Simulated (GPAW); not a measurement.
# MnAu (P4/mmm) in GPAW: single point with PBE

Aim: the single point of MnAu with PBE.

Program: GPAW 26.7.0. These are calculated values, not measurements. Logs are shortened: lines on timing, memory, paths and dates and some standing lists are left out, and cuts for length are marked. The log counts tension as positive stress, the text compression.

### 1 Starting point

Symmetry: P4/mmm, No. 123, tetragonal system. Conventional cell: a = 3.189 Å, b = 3.189 Å, c = 3.310 Å, α = 90.00°, β = 90.00°, γ = 90.00°. Au (site symmetry 4/mmm) has 8 Mn at 2.80 Å and 4 Au at 3.19 Å as nearest neighbours. Around Mn (site symmetry 4/mmm) lie 8 Au at 2.80 Å and 4 Mn at 3.19 Å.

The cell comes from a database or a generator and needn't be the stable form of this composition.

### 2 Single point, PBE, collinear spin, ferromagnetic start

The input, run.py:

```python
from ase.dft.bandgap import bandgap
from ase.io import write
from ase.spacegroup import crystal
from ase.units import GPa
from gpaw import GPAW, PW, setup_paths

setup_paths.insert(0, '.')

# Au 1a
# Mn 1d
atoms = crystal(['Au', 'Mn'],
                basis=[[0.0, 0.0, 0.0],
                       [0.5, 0.5, 0.5]],
                spacegroup=123, setting=1,  # P4/mmm
                cellpar=[3.188725, 3.188725, 3.309863, 90.0, 90.0, 90.0],
                primitive_cell=True)
atoms.set_initial_magnetic_moments([0.0, 5.0])

calc = GPAW(mode=PW(500),
            xc='PBE',
            kpts={'size': (7, 7, 7), 'gamma': True},
            occupations={'name': 'fermi-dirac', 'width': 0.05},
            setups={'Au': 'jth', 'Mn': 'jth'},
            nbands=-13,
            maxiter=120,
            txt='gpaw.txt')
atoms.calc = calc
energy = atoms.get_potential_energy()
forces = atoms.get_forces()
stress = atoms.get_stress()
calc.write('gs.gpw')
write('result.traj', atoms)
print(f'Energy: {energy:.6f} eV')
print('Forces (eV/A):')
print(forces.round(4))
print('Stress (GPa):', (stress / GPa).round(3))
print('Moments:', calc.get_magnetic_moments().round(3))
print('Fermi level:', round(calc.get_fermi_level(), 4), 'eV')
print(f'Gap: {bandgap(calc)[0]:.4f} eV, direct: {bandgap(calc, direct=True)[0]:.4f} eV')
```

Potentials or basis: JTH PAW 2.0, PBE, pw.

The run is started by

```console
> OMP_NUM_THREADS=1 python run.py
```

gpaw.txt:

```text
__  _  _
 | _ |_)|_||  |
 |__||  | ||/\| - 26.7.0

Input parameters:
  mode=PW(ecut=500.0),
  kpts=MonkhorstPack(size=(7, 7, 7), gamma=True),
  maxiter=120,
  nbands=-13,
  occupations=Occupations(name='fermi-dirac', width=0.05),
  setups={'Au': 'jth', 'Mn': 'jth'},
  xc=XC(name='PBE')

Diagonalizing LCAO Hamiltonian
Converting LCAO to pw mode
   .-------.
  /|       |
 * |       |
 | |  Mn   |
 | .-------.
 |/       /
 Au------*

Atoms  # Å, Bohr magnetons
|   | symbol |        x |        y |        z |    initial magnetic moments |
|---|--------|----------|----------|----------|-----------------------------|
| 0 |     Au | 0.000000 | 0.000000 | 0.000000 | ( 0.0000,  0.0000,  0.0000) |
| 1 |     Mn | 1.594362 | 1.594362 | 1.654931 | ( 0.0000,  0.0000,  5.0000) |

Unit cell  # Å
| periodic |        x |        y |        z |  lengths |    angles |
|----------|----------|----------|----------|----------|-----------|
|      yes | 3.188725 | 0.000000 | 0.000000 | 3.188725 | 90.000000 |
|      yes | 0.000000 | 3.188725 | 0.000000 | 3.188725 | 90.000000 |
|      yes | 0.000000 | 0.000000 | 3.309863 | 3.309863 | 90.000000 |

Number of symmetries: 16
Symmetry operations  # r_c * U_cc + t_c -> r_c
|    | kind |            matrix            |
|----|------|------------------------------|
|  0 |  E   |  1, 0, 0,  0, 1, 0,  0, 0, 1 |
|  1 |  σ   |  1, 0, 0,  0, 1, 0,  0, 0,-1 |
|  2 |  σ   |  1, 0, 0,  0,-1, 0,  0, 0, 1 |
|  3 |  C2  |  1, 0, 0,  0,-1, 0,  0, 0,-1 |
|  4 |  σ   |  0, 1, 0,  1, 0, 0,  0, 0, 1 |
|  5 |  C2  |  0, 1, 0,  1, 0, 0,  0, 0,-1 |
|  6 |  C4  |  0, 1, 0, -1, 0, 0,  0, 0, 1 |
|  7 |  S4  |  0, 1, 0, -1, 0, 0,  0, 0,-1 |
|  8 |  C4  |  0,-1, 0,  1, 0, 0,  0, 0, 1 |
|  9 |  S4  |  0,-1, 0,  1, 0, 0,  0, 0,-1 |
| 10 |  σ   |  0,-1, 0, -1, 0, 0,  0, 0, 1 |
| 11 |  C2  |  0,-1, 0, -1, 0, 0,  0, 0,-1 |
| 12 |  σ   | -1, 0, 0,  0, 1, 0,  0, 0, 1 |
| 13 |  C2  | -1, 0, 0,  0, 1, 0,  0, 0,-1 |
| 14 |  C2  | -1, 0, 0,  0,-1, 0,  0, 0, 1 |
| 15 |  i   | -1, 0, 0,  0,-1, 0,  0, 0,-1 |

BZ-sampling:
  Number of BZ points: 343
  Number of IBZ points: 40

  Monkhorst-Pack size: [7, 7, 7]
  Monkhorst-Pack shift: [0, 0, 0]

K-points  # in reciprocal-cell coordinates
|     |                                coordinates |     weight |
|-----|--------------------------------------------|------------|
|   0 | (  0.00000000,   0.00000000,   0.00000000) | 0.00291545 |
|   1 | (  0.00000000,   0.00000000,   0.14285714) | 0.00583090 |
|   2 | (  0.00000000,   0.00000000,   0.28571429) | 0.00583090 |
|   3 | (  0.00000000,   0.00000000,   0.42857143) | 0.00583090 |
|   4 | (  0.14285714,   0.00000000,   0.00000000) | 0.01166181 |
|   5 | (  0.14285714,   0.00000000,   0.14285714) | 0.02332362 |
|   6 | (  0.14285714,   0.00000000,   0.28571429) | 0.02332362 |
[... 72 lines left out ...]
    |   4s |  1.000 |      -4.133 |    1.062 |
    |   3p |  6.000 |     -50.473 |    0.954 |
    |    p |        |      40.817 |    0.954 |
    |   3d |  6.000 |      -3.374 |    1.062 |
    |    d |        |      27.211 |    1.062 |

    Using partial waves for Mn as LCAO basis

Reference energy: -548858.548315  # eV

eigensolver:
  PPCG
  Converge bands: occupied
  niter=2

density mixing:
  MSR1-Mixer
  Pratt-step length: 0.05
  Maximum mixing coefficient: 0.75
  Old densities: 10
  SVD Regularization: 0.005
  Good broyden scale: 1.0
  Trust region scale: 1.0
  Backstep threshold: 4.0
  History deletion threshold: 6.0
  Fourier metric: weight=20.0, sigma=0.015

occupation numbers:
  Fermi-Dirac:
    width: 0.0500  # eV

poisson solver:
  ecut: 4000.0  # eV

xc functional:
  name: PBE with 2 nearest neighbor stencil

convergence criteria:
- Maximum [total energy] change in last 3 cyles: 0.0005 eV / valence electron
- Maximum integral of absolute [dens]ity change: 0.0001 electrons / valence electron
- Maximum integral of absolute [eigenst]ate change: 4e-08 eV^2 / valence electron
maximum number of iterations: 120

SCF iterations
|iter     | |      energy | eigst |  dens |  magmom |
|---------|-|-------------|-------|-------|---------|
|iter:   1| |  -14.498815 | -0.19 |       |  +4.9863|
|iter:   2| |  -12.571010 | -1.23 | -0.69 |  +4.9142|
|iter:   3| |  -11.999912 | -2.02 | -0.97 |  +4.8276|
|iter:   4| |  -11.901409 | -2.13 | -1.14 |  +4.6691|
|iter:   5| |  -11.975365 | -2.89 | -1.37 |  +4.4351|
|iter:   6| |  -11.895082 | -2.89 | -1.53 |  +4.3325|
|iter:   7| |  -11.885785 | -3.31 | -1.78 |  +4.3036|
|iter:   8| |  -11.891007c| -4.30 | -1.97 |  +4.2624|
|iter:   9| |  -11.891026c| -4.33 | -2.23 |  +4.2614|
|iter:  10| |  -11.890803c| -5.11 | -2.63 |  +4.2694|
|iter:  11| |  -11.890811c| -5.95 | -2.88 |  +4.2813|
|iter:  12| |  -11.890829c| -6.41 | -3.27 |  +4.2881|
|iter:  13| |  -11.890832c| -7.39 | -4.13c|  +4.2885|
|iter:  14| |  -11.890833c| -7.83c| -4.46c|  +4.2886|

Converged in 14 steps
Energy contributions relative to reference atoms: (reference = -548858.548315)

Energy contributions:
  Kinetic:          -1.864867
  Coulomb:          -2.600062
  Zero:              0.117426
  External:          0.000000
  Xc:               -7.539785
  Entropy:          -0.007088
  Spinorbit:         0.000000
  ----------------------------
  Free energy:     -11.894377
  Extrapolated:    -11.890833

dipole moment: (-12.526454, -12.526454, -13.002328)  # |e|*Ang

Total magnetic moment: (0.000000, 0.000000, 4.288552)

Local magnetic moments
|        x |        y |        z |
|----------|----------|----------|
| 0.000000 | 0.000000 | 0.107408 |  # Au   0
| 0.000000 | 0.000000 | 3.823262 |  # Mn   1

Fermi level: 7.875
Eigenvalues  # (at kpt = [0.000, 0.000, 0.000])
| band index |      eig [eV] | occ [0-1] |      eig [eV] | occ [0-1] |
|------------|---------------|-----------|---------------|-----------|
|          0 |       -73.679 |     1.000 |       -69.315 |     1.000 |
|        ... |               |           |               |           |
|          5 |         1.695 |     1.000 |         2.047 |     1.000 |
|          6 |         1.704 |     1.000 |         2.068 |     1.000 |
|          7 |         3.513 |     1.000 |         3.931 |     1.000 |
|          8 |         3.513 |     1.000 |         3.931 |     1.000 |
|          9 |         3.699 |     1.000 |         4.086 |     1.000 |
|         10 |         5.308 |     1.000 |         8.683 |     0.000 |
|         11 |         5.481 |     1.000 |         8.846 |     0.000 |
|         12 |         6.223 |     1.000 |         9.726 |     0.000 |
|         13 |         6.273 |     1.000 |         9.726 |     0.000 |
|         14 |         6.273 |     1.000 |         9.731 |     0.000 |
|         15 |        13.285 |     0.000 |        13.809 |     0.000 |
|         16 |        14.379 |     0.000 |        14.913 |     0.000 |
|         17 |        14.379 |     0.000 |        14.913 |     0.000 |
|         18 |        18.826 |     0.000 |        20.105 |     0.000 |
|         19 |        20.827 |     0.000 |        21.931 |     0.000 |
|        ... |               |           |               |           |
|         27 |        32.069 |     0.000 |        32.928 |     0.000 |

No gap
No difference between direct/indirect transitions

Forces  # eV/Ang
|        x |        y |       z |
|----------|----------|---------|
|  0.00000 |  0.00000 | 0.00000 |  # Au   0
| -0.00000 | -0.00000 | 0.00000 |  # Mn   1

Stress tensor  # eV/Ang^3
|        x |        y |        z |
|----------|----------|----------|
| 0.012638 | 0.000000 | 0.000000 |
| 0.000000 | 0.012638 | 0.000000 |
| 0.000000 | 0.000000 | 0.028275 |

# Writing to gs.gpw (mode='')
```

stdout:

```text
Energy: -11.890833 eV
Forces (eV/A):
[[ 0.  0.  0.]
 [-0. -0.  0.]]
Stress (GPa): [2.025 2.025 4.53  0.    0.    0.   ]
Moments: [0.107 3.823]
Fermi level: 7.875 eV
Gap: 0.0000 eV, direct: 0.0000 eV
```

Run time: 52 s. Hardware: 1 thread of Arm Neoverse V2, shared host; peak memory 0.2 GiB.

Results:

```
Free energy            : -11.8944 eV
Pressure               : -2.9 GPa
Band gap on the k mesh : none (metal or under the smearing width)
Net moment             : 4.29 μB per cell
Site moments           : Au +0.11; Mn +3.82 μB
```

Caveat: the cutoff is short for stress and forces, so pressures can be off by a GPa or more; the program truncates these outside data sets. The run has no spin-orbit coupling, so splittings on Au are missing.
